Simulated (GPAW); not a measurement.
# Ta4O (P4/mmm) in GPAW: notebook

One crystal, Ta4O, is run at these levels: PBEsol, LDA; tasks: band structure, equation of state.

Everything below comes from runs of GPAW 26.7.0. Logs are shortened: lines on timing, memory, paths and dates and some standing lists are left out, and cuts for length are marked. The log counts tension as positive stress, the text compression.

## (1) The crystal as given

The structure is tetragonal, space group P4/mmm (No. 123). The conventional cell has a = 3.257 Å, b = 3.257 Å, c = 7.409 Å, α = 90.00°, β = 90.00°, γ = 90.00°. Ta (site symmetry 4/mmm) has 8 Ta at 2.81 Å as nearest neighbours. Around Ta (site symmetry 4mm) lie 1 O at 2.10 Å. Around Ta (site symmetry 4/mmm) lie 4 O at 2.30 Å. O (site symmetry 4/mmm) has 6 Ta at 2.10 to 2.30 Å as nearest neighbours.

The cell comes from a database or a generator and needn't be the stable form of this composition.

## (2) Band structure, PBEsol

File run.py:

```python
from ase import Atoms
from ase.dft.bandgap import bandgap
from ase.io import write
from ase.units import GPa
from gpaw import GPAW, PW, setup_paths

setup_paths.insert(0, '.')

atoms = Atoms(['Ta', 'Ta', 'Ta', 'Ta', 'O'],
              cell=[[3.257497, 0.0, 0.0],
                    [0.0, 3.257497, 0.0],
                    [0.0, 0.0, 7.409341]],
              scaled_positions=[[0.0, 0.0, 0.0],
                                [0.5, 0.5, 0.216842],
                                [0.5, 0.5, 0.783158],
                                [0.0, 0.0, 0.5],
                                [0.5, 0.5, 0.5]],
              pbc=True)

calc = GPAW(mode=PW(800),
            xc='PBEsol',
            kpts={'size': (6, 6, 3), 'gamma': True},
            occupations={'name': 'fermi-dirac', 'width': 0.05},
            nbands=52,
            convergence={'density': 1e-05, 'energy': 1e-05},
            maxiter=150,
            txt='gpaw.txt')
atoms.calc = calc
energy = atoms.get_potential_energy()
forces = atoms.get_forces()
stress = atoms.get_stress()
calc.write('gs.gpw')
write('result.traj', atoms)
print(f'Energy: {energy:.6f} eV')
print('Forces (eV/A):')
print(forces.round(4))
print('Stress (GPa):', (stress / GPa).round(3))
print('Fermi level:', round(calc.get_fermi_level(), 4), 'eV')
print(f'Gap: {bandgap(calc)[0]:.4f} eV, direct: {bandgap(calc, direct=True)[0]:.4f} eV')

path = atoms.cell.bandpath('GXMGZRAZ,XR,MA', npoints=60, eps=1e-4)
bs_calc = calc.fixed_density(kpts=path, symmetry='off', nbands=73,
                             convergence={'bands': 'CBM+6.0', 'eigenstates': 1e-6}, txt='bands.txt')
bs = bs_calc.band_structure()
bs.write('bs.json')
print(f'Gap on the path: {bandgap(bs_calc)[0]:.4f} eV')
```

Potentials or basis: PAW data sets generated in the run's folder for this functional, pw.

The run is started by

```
> gpaw-setup -f PBEsol O Ta
> OMP_NUM_THREADS=1 python run.py
```

gpaw.txt:

```text
__  _  _
 | _ |_)|_||  |
 |__||  | ||/\| - 26.7.0

Input parameters:
  mode=PW(ecut=800.0),
  convergence={'density': 1e-05, 'energy': 1e-05},
  kpts=MonkhorstPack(size=(6, 6, 3), gamma=True),
  maxiter=150,
  nbands=52,
  occupations=Occupations(name='fermi-dirac', width=0.05),
  xc=XC(name='PBEsol')

Diagonalizing LCAO Hamiltonian
Converting LCAO to pw mode
   .-------.
  /|       |
 * |       |
 | |  Ta   |
 | |       |
 | |  O    |
 Ta|       |
 | |       |
 | |  Ta   |
 | .-------.
 |/       /
 Ta------*

Atoms  # Å, Bohr magnetons
|   | symbol |        x |        y |        z |    initial magnetic moments |
|---|--------|----------|----------|----------|-----------------------------|
| 0 |     Ta | 0.000000 | 0.000000 | 0.000000 | ( 0.0000,  0.0000,  0.0000) |
| 1 |     Ta | 1.628748 | 1.628748 | 1.606656 | ( 0.0000,  0.0000,  0.0000) |
| 2 |     Ta | 1.628748 | 1.628748 | 5.802685 | ( 0.0000,  0.0000,  0.0000) |
| 3 |     Ta | 0.000000 | 0.000000 | 3.704671 | ( 0.0000,  0.0000,  0.0000) |
| 4 |      O | 1.628748 | 1.628748 | 3.704671 | ( 0.0000,  0.0000,  0.0000) |

Unit cell  # Å
| periodic |        x |        y |        z |  lengths |    angles |
|----------|----------|----------|----------|----------|-----------|
|      yes | 3.257497 | 0.000000 | 0.000000 | 3.257497 | 90.000000 |
|      yes | 0.000000 | 3.257497 | 0.000000 | 3.257497 | 90.000000 |
|      yes | 0.000000 | 0.000000 | 7.409341 | 7.409341 | 90.000000 |

Number of symmetries: 16
Symmetry operations  # r_c * U_cc + t_c -> r_c
|    | kind |            matrix            |
|----|------|------------------------------|
|  0 |  E   |  1, 0, 0,  0, 1, 0,  0, 0, 1 |
|  1 |  σ   |  1, 0, 0,  0, 1, 0,  0, 0,-1 |
|  2 |  σ   |  1, 0, 0,  0,-1, 0,  0, 0, 1 |
|  3 |  C2  |  1, 0, 0,  0,-1, 0,  0, 0,-1 |
|  4 |  σ   |  0, 1, 0,  1, 0, 0,  0, 0, 1 |
|  5 |  C2  |  0, 1, 0,  1, 0, 0,  0, 0,-1 |
|  6 |  C4  |  0, 1, 0, -1, 0, 0,  0, 0, 1 |
|  7 |  S4  |  0, 1, 0, -1, 0, 0,  0, 0,-1 |
|  8 |  C4  |  0,-1, 0,  1, 0, 0,  0, 0, 1 |
|  9 |  S4  |  0,-1, 0,  1, 0, 0,  0, 0,-1 |
| 10 |  σ   |  0,-1, 0, -1, 0, 0,  0, 0, 1 |
| 11 |  C2  |  0,-1, 0, -1, 0, 0,  0, 0,-1 |
| 12 |  σ   | -1, 0, 0,  0, 1, 0,  0, 0, 1 |
| 13 |  C2  | -1, 0, 0,  0, 1, 0,  0, 0,-1 |
| 14 |  C2  | -1, 0, 0,  0,-1, 0,  0, 0, 1 |
| 15 |  i   | -1, 0, 0,  0,-1, 0,  0, 0,-1 |

BZ-sampling:
  Number of BZ points: 108
  Number of IBZ points: 20

  Monkhorst-Pack size: [6, 6, 3]
  Monkhorst-Pack shift: [0.08333333333333333, 0.08333333333333333, 0.0]

K-points  # in reciprocal-cell coordinates
|     |                                coordinates |     weight |
|-----|--------------------------------------------|------------|
|   0 | (  0.00000000,   0.00000000,   0.00000000) | 0.00925926 |
|   1 | (  0.00000000,   0.00000000,   0.33333333) | 0.01851852 |
|   2 | (  0.16666667,   0.00000000,   0.00000000) | 0.03703704 |
|   3 | (  0.16666667,   0.00000000,   0.33333333) | 0.07407407 |
|   4 | (  0.16666667,   0.16666667,   0.00000000) | 0.03703704 |
|   5 | (  0.16666667,   0.16666667,   0.33333333) | 0.07407407 |
|   6 | (  0.33333333,   0.00000000,   0.00000000) | 0.03703704 |
|   7 | (  0.33333333,   0.00000000,   0.33333333) | 0.07407407 |
|   8 | (  0.33333333,   0.16666667,   0.00000000) | 0.07407407 |
|   9 | (  0.33333333,   0.16666667,   0.33333333) | 0.14814815 |
| ... |                                            |            |
|  19 | (  0.50000000,   0.50000000,   0.33333333) | 0.01851852 |

Plane wave coefficients: 4070
Cutoff: 800.0 eV

Spin-components: 1 (collinear spins)
Bands:           52
Projectors:      29
Spin-degeneracy: 2
Datatype:        complex128

Parallelization:
  kpt:    1
  domain: 1
  band:   1

Density:
  Valence electrons: 58.0
  Components: 1
  Grid points: [24 24 49]
  Charge: 0.0  # |e|

Potential:
  Grid points: [24 24 49]

species:
  Ta:
    name:    Tantalum
    Z:       73.0
    valence: 13
    core:    60
    charge:  0.0  # [|e|]
    compensation charges:
      type: gauss
      rc: 0.42  # [Å]
      lmax: 2
    cutoffs:
      filter: 2.36  # [Å]
      core: 3.45  # [Å]
    projectors
    | kind |    occ | energy [eV] | rcut [Å] |
    |------|--------|-------------|----------|
    |   5s |  2.000 |     -72.818 |    1.365 |
    |   6s |  2.000 |      -5.457 |    1.365 |
    |   5p |  6.000 |     -39.444 |    1.349 |
    |   6p |  0.000 |      -1.369 |    1.349 |
    |   5d |  3.000 |      -3.632 |    1.307 |
    |    d |        |      23.579 |    1.307 |

    Using partial waves for Ta as LCAO basis

  O:
    name:    Oxygen
    Z:       8.0
    valence: 6
    core:    2
    charge:  0.0  # [|e|]
    compensation charges:
      type: gauss
      rc: 0.21  # [Å]
      lmax: 2
    cutoffs:
      filter: 1.17  # [Å]
      core: 0.83  # [Å]
    projectors
    | kind |    occ | energy [eV] | rcut [Å] |
    |------|--------|-------------|----------|
    |   2s |  2.000 |     -23.808 |    0.688 |
    |   2p |  4.000 |      -8.972 |    0.598 |
    |    s |        |       3.404 |    0.688 |
    |    p |        |      18.239 |    0.598 |
    |    d |        |       0.000 |    0.619 |

    Using partial waves for O as LCAO basis

Reference energy: -1698218.528172  # eV

eigensolver:
  PPCG
  Converge bands: occupied
  niter=2

density mixing:
  MSR1-Mixer
  Pratt-step length: 0.05
  Maximum mixing coefficient: 0.75
  Old densities: 10
  SVD Regularization: 0.005
  Good broyden scale: 1.0
  Trust region scale: 1.0
  Backstep threshold: 4.0
  History deletion threshold: 6.0
  Fourier metric: weight=20.0, sigma=0.015

occupation numbers:
  Fermi-Dirac:
    width: 0.0500  # eV

poisson solver:
  ecut: 6400.0  # eV

xc functional:
  name: PBEsol with 2 nearest neighbor stencil

convergence criteria:
- Maximum integral of absolute [dens]ity change: 1e-05 electrons / valence electron
- Maximum [total energy] change in last 3 cyles: 1e-05 eV / valence electron
- Maximum integral of absolute [eigenst]ate change: 4e-08 eV^2 / valence electron
maximum number of iterations: 150

SCF iterations
|iter     | |      energy | eigst |  dens |
|---------|-|-------------|-------|-------|
|iter:   1| |  -53.752888 | +0.17 |       |
|iter:   2| |  -52.184106 | -1.96 | -1.10 |
|iter:   3| |  -51.069871 | -1.67 | -1.21 |
|iter:   4| |  -50.947766 | -2.26 | -1.49 |
|iter:   5| |  -50.907528 | -2.49 | -1.71 |
|iter:   6| |  -50.903199 | -3.32 | -1.98 |
|iter:   7| |  -50.907451 | -3.93 | -2.35 |
|iter:   8| |  -50.907859 | -5.22 | -3.24 |
|iter:   9| |  -50.907660c| -6.38 | -3.57 |
|iter:  10| |  -50.907697c| -7.48c| -4.12 |
|iter:  11| |  -50.907694c| -7.71c| -4.74 |
|iter:  12| |  -50.907695c| -8.37c| -5.34c|

Converged in 12 steps
Energy contributions relative to reference atoms: (reference = -1698218.528172)

Energy contributions:
  Kinetic:          22.540635
  Coulomb:         -26.579657
  Zero:             -0.807495
  External:          0.000000
  Xc:              -46.050817
  Entropy:          -0.020720
  Spinorbit:         0.000000
  ----------------------------
  Free energy:     -50.918055
  Extrapolated:    -50.907695

dipole moment: (-23.382623, -23.382623, -26.638577)  # |e|*Ang

Fermi level: 12.186
Eigenvalues  # (at kpt = [0.000, 0.000, 0.000])
| band index |      eig [eV] | occ [0-2] |
|------------|---------------|-----------|
|          0 |       -56.550 |     2.000 |
|        ... |               |           |
|         21 |         7.839 |     2.000 |
|         22 |         7.966 |     2.000 |
|         23 |         8.031 |     2.000 |
|         24 |         9.583 |     2.000 |
|         25 |        10.599 |     2.000 |
|         26 |        11.732 |     2.000 |
[... 8 lines left out ...]
|         35 |        13.835 |     0.000 |
|         36 |        14.570 |     0.000 |
|        ... |               |           |
|         51 |        29.089 |     0.000 |

No gap
No difference between direct/indirect transitions

Forces  # eV/Ang
|        x |        y |        z |
|----------|----------|----------|
|  0.00000 | -0.00000 |  0.00000 |  # Ta   0
|  0.00000 |  0.00000 |  0.12891 |  # Ta   1
|  0.00000 |  0.00000 | -0.12891 |  # Ta   2
|  0.00000 |  0.00000 |  0.00000 |  # Ta   3
| -0.00000 | -0.00000 |  0.00000 |  # O    4

Stress tensor  # eV/Ang^3
|        x |        y |        z |
|----------|----------|----------|
| 0.048069 | 0.000000 | 0.000000 |
| 0.000000 | 0.048069 | 0.000000 |
| 0.000000 | 0.000000 | 0.051410 |

# Writing to gs.gpw (mode='')
```

bands.txt:

```text
Diagonalizing LCAO Hamiltonian
Converting LCAO to pw mode
convergence criteria:
- Maximum integral of absolute [eigenst]ate change: 1e-06 eV^2 / valence electron
maximum number of iterations: 150

SCF iterations
|iter     | |      energy | eigst |  dens |
|---------|-|-------------|-------|-------|
|iter:   1| |             | +0.83 |       |
[... 65 lines left out ...]
         [0.        , 0.5       , 0.        ],
         [0.        , 0.5       , 0.16666667],
         [0.        , 0.5       , 0.33333333],
         [0.        , 0.5       , 0.5       ],
         [0.5       , 0.5       , 0.        ],
         [0.5       , 0.5       , 0.16666667],
         [0.5       , 0.5       , 0.33333333],
         [0.5       , 0.5       , 0.5       ]])),
  maxiter=150,
  nbands=73,
  occupations=Occupations(name='fermi-dirac', width=0.05),
  symmetry=Symmetry(point_group=False, time_reversal=False),
  xc=XC(name='PBEsol')
```

Wall time 3.8 min (1 thread of Arm Neoverse V2, shared host); peak memory 0.68 GiB.

Results:

| Quantity | Value |
| --- | --- |
| Free energy | -50.9181 eV |
| Pressure | -7.9 GPa |
| Largest force | 0.129 eV/Å |
| Band gap along the path | none (metal or under the smearing width) |

Forces on the atoms (eV/Å):
```
Ta   0.000  0.000  0.000
Ta   0.000  0.000  0.129
Ta   0.000  0.000 -0.129
Ta   0.000  0.000  0.000
O    0.000  0.000  0.000
```

Levels at the corners of the path, in eV from the Fermi level:
```csv
point,band 27,band 28,band 29,band 30,band 31,band 32
Γ,-0.45,-0.45,-0.19,0.50,1.00,1.00
X,-0.94,-0.68,0.22,0.87,0.97,1.28
M,-1.52,-0.68,-0.68,1.67,2.36,2.74
Γ,-0.45,-0.45,-0.19,0.50,1.00,1.00
Z,-0.52,-0.52,0.18,0.64,0.64,0.80
R,-1.04,-0.64,-0.43,1.08,1.26,1.50
A,-1.72,0.01,0.01,1.67,1.91,1.91
Z,-0.52,-0.52,0.18,0.64,0.64,0.80
X,-0.94,-0.68,0.22,0.87,0.97,1.28
R,-1.04,-0.64,-0.43,1.08,1.26,1.50
M,-1.52,-0.68,-0.68,1.67,2.36,2.74
A,-1.72,0.01,0.01,1.67,1.91,1.91
```

Caveat: spin-orbit coupling is left out, which moves the levels of the heavy elements.

## (3) Band structure, LDA

Changes to run.py since step 2:

```diff
@@ -4,5 +4,3 @@
 from ase.units import GPa
-from gpaw import GPAW, PW, setup_paths
-
-setup_paths.insert(0, '.')
+from gpaw import GPAW, PW
 
@@ -20,3 +18,3 @@
 calc = GPAW(mode=PW(800),
-            xc='PBEsol',
+            xc='LDA',
             kpts={'size': (6, 6, 3), 'gamma': True},
```

Potentials or basis: the program's PAW data sets (release 1.2.1) made for this functional, pw.

The run is started by

```
> OMP_NUM_THREADS=1 python run.py
```

Run time: 3.7 min. Hardware: 1 thread of Arm Neoverse V2, shared host; peak memory 0.68 GiB.

Results (log left out):

```yaml
Free_energy: -52.8731 eV
Pressure: -13.7 GPa
Largest_force: 0.142 eV/Å
Band_gap_along_the_path: none (metal or under the smearing width)
```

Forces in eV/Å, atoms in the order of the input:
```
Ta   0.000  0.000  0.000
Ta   0.000  0.000  0.142
Ta   0.000  0.000 -0.142
Ta   0.000  0.000  0.000
O    0.000  0.000  0.000
```

Stress tensor (GPa, compression positive):
```
-13.34   0.00   0.00
  0.00 -13.34   0.00
  0.00   0.00 -14.31
```

Levels at the corners of the path, in eV from the Fermi level:
```tsv
point	band 26	band 27	band 28	band 29	band 30	band 31	band 32	band 33
Γ	-1.58	-0.47	-0.47	-0.16	0.44	0.99	0.99	1.23
X	-1.07	-0.95	-0.65	0.22	0.85	0.96	1.35	1.70
M	-1.49	-1.49	-0.65	-0.65	1.63	2.31	2.83	2.83
Γ	-1.58	-0.47	-0.47	-0.16	0.44	0.99	0.99	1.23
Z	-0.59	-0.53	-0.53	0.19	0.62	0.62	0.72	0.99
R	-1.21	-1.06	-0.58	-0.44	1.07	1.28	1.49	1.81
A	-1.71	-1.71	0.07	0.07	1.63	1.94	1.94	2.81
Z	-0.59	-0.53	-0.53	0.19	0.62	0.62	0.72	0.99
X	-1.07	-0.95	-0.65	0.22	0.85	0.96	1.35	1.70
R	-1.21	-1.06	-0.58	-0.44	1.07	1.28	1.49	1.81
M	-1.49	-1.49	-0.65	-0.65	1.63	2.31	2.83	2.83
A	-1.71	-1.71	0.07	0.07	1.63	1.94	1.94	2.81
```

Caveat: spin-orbit coupling is left out, which moves the levels of the heavy elements.

## (4) Equation of state, LDA

File run.py:

```python
from ase import Atoms
from ase.eos import EquationOfState
from ase.io import Trajectory
from ase.units import GPa
from gpaw import GPAW, PW

atoms = Atoms(['Ta', 'Ta', 'Ta', 'Ta', 'O'],
              cell=[[3.257497, 0.0, 0.0],
                    [0.0, 3.257497, 0.0],
                    [0.0, 0.0, 7.409341]],
              scaled_positions=[[0.0, 0.0, 0.0],
                                [0.5, 0.5, 0.216842],
                                [0.5, 0.5, 0.783158],
                                [0.0, 0.0, 0.5],
                                [0.5, 0.5, 0.5]],
              pbc=True)

traj = Trajectory('eos.traj', 'w')
volumes, energies = [], []
for x in [0.94, 0.96, 0.98, 1.0, 1.02, 1.04, 1.06]:
    a = atoms.copy()
    a.set_cell(atoms.cell * x**(1 / 3), scale_atoms=True)
    calc = GPAW(mode=PW(800),
                xc='LDA',
                kpts={'size': (6, 6, 3), 'gamma': True},
                occupations={'name': 'fermi-dirac', 'width': 0.05},
                nbands=52,
                convergence={'density': 1e-05, 'energy': 1e-05},
                maxiter=150,
                txt=f'eos-{x:.2f}.txt')
    a.calc = calc
    energies.append(a.get_potential_energy(force_consistent=True))
    volumes.append(a.get_volume())
    p = -a.get_stress()[:3].mean() / GPa
    calc.write(f'eos-{x:.2f}.gpw')
    traj.write(a)
    print(f'{x:.2f} {volumes[-1]:10.4f} A^3 {energies[-1]:14.6f} eV {p:9.3f} GPa', flush=True)

v0, e0, B = EquationOfState(volumes, energies, eos='birchmurnaghan').fit()
print(f'V0 = {v0:.4f} A^3, E0 = {e0:.6f} eV, B0 = {B / GPa:.2f} GPa')
```

The run is started by

```
> OMP_NUM_THREADS=1 python run.py
```

It took 9.2 min on 1 thread of Arm Neoverse V2, shared host; peak memory 0.54 GiB.

Results (log left out):

| Property | Result |
| --- | --- |
| Equilibrium volume | 14.77 Å³/atom (rough: see the caveat) |
| Bulk modulus at fixed shape and positions | 248 GPa (rough) |

Energy against volume, from the lowest point:
```
volume (Å³/atom)  energy (meV/atom)
          14.781               0.00
          15.096               5.36
          15.410              19.93
          15.725              42.80
          16.039              73.14
          16.354             110.14
          16.668             153.06
```

Caveat: the minimum lies near or beyond the end of the volumes run; the cell was scaled at fixed shape and fractional positions, which overstates the stiffness of a crystal with free parameters, most of all of layers and chains. The run has no spin-orbit coupling, so splittings on Ta are missing.

## (5) The reference run

An earlier run on the cell as given: functional PBEsol; potentials or basis PAW data sets generated in the run's folder for this functional; cutoff 800 eV; basis pw; k mesh 8 × 8 × 4; occupations fermi-dirac, width 0.05 eV; no spin polarisation.

- Pressure: -7.9 GPa
- Largest force: 0.019 eV/Å
- Band gap on the k mesh: none (metal or under the smearing width)

## (6) The runs side by side

```tsv
task	level	potentials or basis	k mesh	band path	band points	pressure (GPa)	largest force (eV/Å)
band structure	PBEsol	PAW data sets generated in the run's folder for this functional, pw	6 × 6 × 3	GXMGZRAZ,XR,MA	60	-7.9	0.13
band structure	LDA	the program's PAW data sets (release 1.2.1) made for this functional, pw	6 × 6 × 3	GXMGZRAZ,XR,MA	60	-13.7	0.14
equation of state	LDA	the program's PAW data sets (release 1.2.1) made for this functional, pw	6 × 6 × 3	-	-	-	-
single point	PBEsol	PAW data sets generated in the run's folder for this functional, pw	8 × 8 × 4	-	-	-7.9	0.02
```

Alike in all rows: no spin polarisation; cell as given; cutoff (eV) 800; smearing fermi-dirac 0.05 eV.

Caveats: spin-orbit coupling is left out, which moves the levels of the heavy elements (some runs); the minimum lies near or beyond the end of the volumes run (some runs); the cell was scaled at fixed shape and fractional positions, which overstates the stiffness of a crystal with free parameters, most of all of layers and chains (some runs).

Total energies depend on the potentials used, so only differences within one code and one set of settings carry meaning.
